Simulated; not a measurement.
# Al2O3: what changed settings do, part 2 of 2

Aim: change settings of a sound input for Al2O3 at random, sound and unsound, see how each run ends, and step back from each failure until it runs.

DFT PBE, scalar-relativistic, plane waves, PAW for the reference; the trials change it, as their inputs show. Earlier steps stand in the parts before.

These settings were drawn at random to show what each does; none of the numbers is a converged property of the crystal.

The input of step 2, to which the differences refer:

```yaml
crystal:
  lattice:
    - [1.500843248, 0.8665122532, 5.76671378]
    - [-1.500843248, 0.8665122532, 5.76671378]
    - [0.0, -1.7330245065, 5.76671378]
  atoms:
    - { symbol: Al, position: [0.80706128, 0.80706128, 0.80706128] }
    - { symbol: Al, position: [0.30673961, 0.30673961, 0.30673961] }
    - { symbol: O, position: [0.97182741, 0.97182741, 0.97182741] }
    - { symbol: O, position: [0.41787587, 0.41787587, 0.41787587] }
    - { symbol: O, position: [0.19349481, 0.19349481, 0.19349481] }
basis:
  ecutwfc: 420
kpoints:
  mp_grid: { grid: [6, 6, 6] }
hamiltonian:
  xc: pbe
scf:
  occupations: { method: gaussian, width: 0.1 }
output:
  forces: true
  stress: true
  eigenvalues: true
```

## Step 6: Trial 4

input.yaml: that of step 2 with these lines changed.

```diff
@@ -12,5 +12,5 @@
 basis:
-  ecutwfc: 420
+  ecutwfc: 150
 kpoints:
-  mp_grid: { grid: [6, 6, 6] }
+  mp_grid: { grid: [3, 3, 3], shift: [0, 0, 0.5] }
 hamiltonian:
@@ -18,3 +18,4 @@
 scf:
-  occupations: { method: gaussian, width: 0.1 }
+  occupations: { method: cold, width: 0.0019 }
+  n_extra_bands: 8
 output:
@@ -23 +24,2 @@
   eigenvalues: true
+  polarization: {}
```

Run with:

```bash
dft run input.yaml --threads 1 --pin off --max-ram 1331MiB --backend cpu --events-out ev --progress --plain --runs-dir out
```

Log:

```text
Error: output.polarization with scf.occupations: <smearing|tetrahedron|explicit> — the Berry phase is that of a manifold of filled bands, the same in number at every k-point — a smearing, tetrahedron or explicit fill defines no such manifold; use scf.occupations.method: fixed on an insulating deck
```

It took 0.06 s on 1 thread, shared host; peak memory 0.05 GiB.

The program refuses the input.

## Step 7: Trial 4, with the occupations set back

input.yaml: that of step 6 with these lines changed.

```diff
@@ -18,3 +18,3 @@
 scf:
-  occupations: { method: cold, width: 0.0019 }
+  occupations: { method: gaussian, width: 0.1 }
   n_extra_bands: 8
```

Run with:

```bash
dft run input.yaml --threads 1 --pin off --max-ram 1331MiB --backend cpu --events-out ev --progress --plain --runs-dir out
```

Log:

```text
Error: output.polarization with scf.occupations: <smearing|tetrahedron|explicit> — the Berry phase is that of a manifold of filled bands, the same in number at every k-point — a smearing, tetrahedron or explicit fill defines no such manifold; use scf.occupations.method: fixed on an insulating deck
```

Wall time 0.06 s (1 thread, shared host); peak memory 0.05 GiB.

The program refuses the input.

## Step 8: Trial 4, with the k-points set back

input.yaml: that of step 7 with these lines changed.

```diff
@@ -14,3 +14,3 @@
 kpoints:
-  mp_grid: { grid: [3, 3, 3], shift: [0, 0, 0.5] }
+  mp_grid: { grid: [6, 6, 6] }
 hamiltonian:
```

Run with:

```bash
dft run input.yaml --threads 1 --pin off --max-ram 1331MiB --backend cpu --events-out ev --progress --plain --runs-dir out
```

Log:

```text
Error: output.polarization with scf.occupations: <smearing|tetrahedron|explicit> — the Berry phase is that of a manifold of filled bands, the same in number at every k-point — a smearing, tetrahedron or explicit fill defines no such manifold; use scf.occupations.method: fixed on an insulating deck
```

Wall time 0.03 s (1 thread, shared host); peak memory 0.05 GiB.

The program refuses the input.

## Step 9: Trial 4, with the outputs asked set back

input.yaml: that of step 8 with these lines changed.

```diff
@@ -24,2 +24 @@
   eigenvalues: true
-  polarization: {}
```

Run with:

```bash
dft run input.yaml --threads 1 --pin off --max-ram 1331MiB --backend cpu --events-out ev --progress --plain --runs-dir out
```

Log, cut to the lines that bear on the results:

```text
Warning: basis.ecutwfc = 150 eV is below the records' recommended 420 eV, and the density's cutoff is lower with it unless basis.ecutrho_ratio is high enough to keep the records' density cutoff: compare with a run at a higher cutoff
Warning: RAYON_NUM_THREADS=1 ignored (pool sized by the plan → 1); use --threads N
[...]
scf.n_extra_bands = 8 over 12 filled bands (N_el = 24.0): the run solves 20 bands
[...]
Pseudopotentials: kind: paw
Pseudopotential: Al, paw, valence charge 3, recommended cutoff 420 eV (normal), Al.paw
Pseudopotential: O, paw, valence charge 6, recommended cutoff 420 eV (normal), O.paw
Functional definition: PBE
[...]
Crystal: 5 atoms, lattice volume = 44.998 Å³
Basis set: ecut = 150 eV, 173 PW (Γ), FFT grids on a1−a3, a2−a3, a3, exchange–correlation on 30×30×50 points (8 copies of the dense FFT grid, shifted against one another)
Bands: 20, of which v1, the nominal top of the filled ones, is band 12 counted from 1 (11 counted from 0)
Symmetry: 6 space group operations
[...]
SCF iter   7: F=-2723.505209 eV  HF=-2723.505209 eV  |F-HF|=6.35e-9  |Δ(HF+E_count)|=   1.99e-7  Δρ=1.50e-5  dr2=7.24e-8  ethr=4.17e-10  ⟨swp⟩=9.2  Hψ=3256  notcnv=0
[...]
SCF converged after 7 iterations
Free energy (F): -2723.505209 eV
[...]
E sigma→0 (E₀):  -2723.505209 eV
Fermi energy:    10.094979 eV
[...]
--- Forces (eV/Å), atoms counted from 1 ---
  atom   1  Al    -0.00000000    -0.00000000     0.18018785
  atom   2  Al     0.00000000    -0.00000000     0.19253727
  atom   3  O     -0.00000000    -0.00000000     0.14784676
  atom   4  O     -0.00000000     0.00000000    -0.84699036
  atom   5  O      0.00000000    -0.00000000     0.32098065
[...]
--- Stress (GPa, compression-positive) ---
        3.907847       0.000000       0.000000
        0.000000       3.907847       0.000000
        0.000000       0.000000      -6.600028
  P = ⅓ Tr σ = 0.4052 GPa (4.052 kbar)
--- Band table (eV; the first three rows and the last of 32) ---
  k-point 0: bands = ["-14.5637", "-13.0228", "-11.9475", "3.1839", "4.0305", "5.2444", "5.2444", "7.4488", "7.4488", "8.6876", "8.6876", "8.7344", "11.4037", "15.9999", "16.4260", "21.5319", "21.5319", "22.7979", "23.2609", "23.2609"]
[...]
```

Wall time 2.7 s (1 thread of an x86-64 CPU, shared host); peak memory 0.27 GiB.

The run converges in 7 SCF iterations on 32 irreducible k-points: energy 12.16 eV per atom above the reference, pressure 0.41 GPa, largest force 0.847 eV/Å, gap between the k-points 2.62 eV. It warns that the cutoff lies under the recommended one.

## Step 10: Trial 5

The input, input.yaml:

```yaml
crystal:
  lattice:
    - [1.4149790462, 0.8169385332, 5.4367963977]
    - [-1.4149790462, 0.8169385332, 5.4367963977]
    - [0.0, -1.6338770665, 5.4367963977]
  atoms:
    - { symbol: Al, position: [0.80706128, 0.80706128, 0.80706128] }
    - { symbol: Al, position: [0.30673961, 0.30673961, 0.30673961] }
    - { symbol: O, position: [0.97182741, 0.97182741, 0.97182741] }
    - { symbol: O, position: [0.41787587, 0.41787587, 0.41787587] }
    - { symbol: O, position: [0.19349481, 0.19349481, 0.19349481] }
basis:
  ecutrho_ratio: 10
kpoints:
  mp_grid: { grid: [3, 3, 3] }
hamiltonian:
  xc: blyp
scf:
  occupations: { method: fixed }
  mixing: { beta: 0.11 }
  max_iter: 67
output:
  forces: true
  stress: true
  eigenvalues: true
  populations: true
```

Run with:

```bash
dft run input.yaml --threads 1 --pin off --max-ram 1331MiB --backend cpu --events-out ev --progress --plain --runs-dir out
```

Log, cut to the lines that bear on the results:

```text
Warning: RAYON_NUM_THREADS=1 ignored (pool sized by the plan → 1); use --threads N
[...]
Pseudopotentials: kind: paw
Pseudopotential: Al, paw, valence charge 3, recommended cutoff 420 eV (normal), Al.paw
Pseudopotential: O, paw, valence charge 6, recommended cutoff 420 eV (normal), O.paw
Functional definition: BLYP
[...]
Crystal: 5 atoms, lattice volume = 37.708 Å³
Basis set: ecut = 420 eV, 745 PW (Γ), FFT grids on a1−a3, a2−a3, a3, exchange–correlation on 60×60×120 points (8 copies of the dense FFT grid, shifted against one another)
Bands: 17, of which v1, the nominal top of the filled ones, is band 12 counted from 1 (11 counted from 0)
Symmetry: 6 space group operations
Space group: R3m (ITA 160), of the structure as read, at distance tolerance 3.4e-5 Å
k-points: 6 of 27 (time reversal used)
[...]
Fermi energy:    10.696394 eV
[...]
--- Forces (eV/Å), atoms counted from 1 ---
  atom   1  Al    -0.00000000     0.00000000    -0.08890629
  atom   2  Al     0.00000000     0.00000000    -0.07122251
  atom   3  O      0.00000000     0.00000000    -0.03517009
  atom   4  O     -0.00000000     0.00000000    -0.39642986
  atom   5  O      0.00000000    -0.00000000     0.59173883
[...]
--- Stress (GPa, compression-positive) ---
       77.221458       0.000000       0.000000
        0.000000      77.221458       0.000000
        0.000000       0.000000      64.741647
  P = ⅓ Tr σ = 73.0615 GPa (730.615 kbar)
--- Band table (eV; the first three rows and the last of 6) ---
  k-point 0: bands = ["-10.4366", "-8.2801", "-6.9816", "5.0335", "5.5721", "6.2815", "6.2815", "8.2570", "8.2570", "9.4419", "9.4419", "10.6964", "16.9503", "19.7418", "20.3491", "24.8110", "24.8110"]
[...]
--- Löwdin populations: 5 sites ---
  site symbol       q [e]
     0     Al      1.6354
     1     Al      1.5673
     2      O      6.9143
     3      O      6.8368
     4      O      6.8520
  spilling = 0.008093 (of n_electrons = 24.000000)
```

Wall time 3.4 s (1 thread of an x86-64 CPU, shared host); peak memory 0.32 GiB.

The run converges in 8 SCF iterations on 6 irreducible k-points: pressure 73.06 GPa, largest force 0.592 eV/Å, gap between the k-points 6.25 eV. Forces of this functional on these PAW sets can be off by 10 %.

## Step 11: Results

This closing draws on all 2 parts.

```
trial                                                                                                                                keys drawn  first outcome                                          set back  last run, energy against the reference (per atom)  its CPU time
    1                                                                        the charge, the wavefunction cutoff, the mixing, the spin settings      converged                                              none                                                n/a         6.2 s
    2                                                                                  the band count, the k-points, the grid and accuracy keys      converged                                              none                                          -47.9 meV         1.7 s
    3                                                                                                   the wavefunction cutoff, the SCF limits      converged                                              none                                           15.4 meV         3.8 s
    4                              the band count, the wavefunction cutoff, the k-points, the occupations, the outputs asked, the spin settings        refused  the occupations, the k-points, the outputs asked                                           12.16 eV         2.2 s
    5  the structure, the wavefunction cutoff, the k-points, the mixing, the occupations, the outputs asked, the density cutoff, the functional      converged                                              none                                                n/a         2.7 s
```

Of the 5 drawn inputs in this table 4 converged at once. Energies (at zero smearing) are compared only where functional, U, dispersion, potentials, charge, fields and number of atoms are the reference's. These settings were drawn at random to show what each does; none of the numbers is a converged property of the crystal.
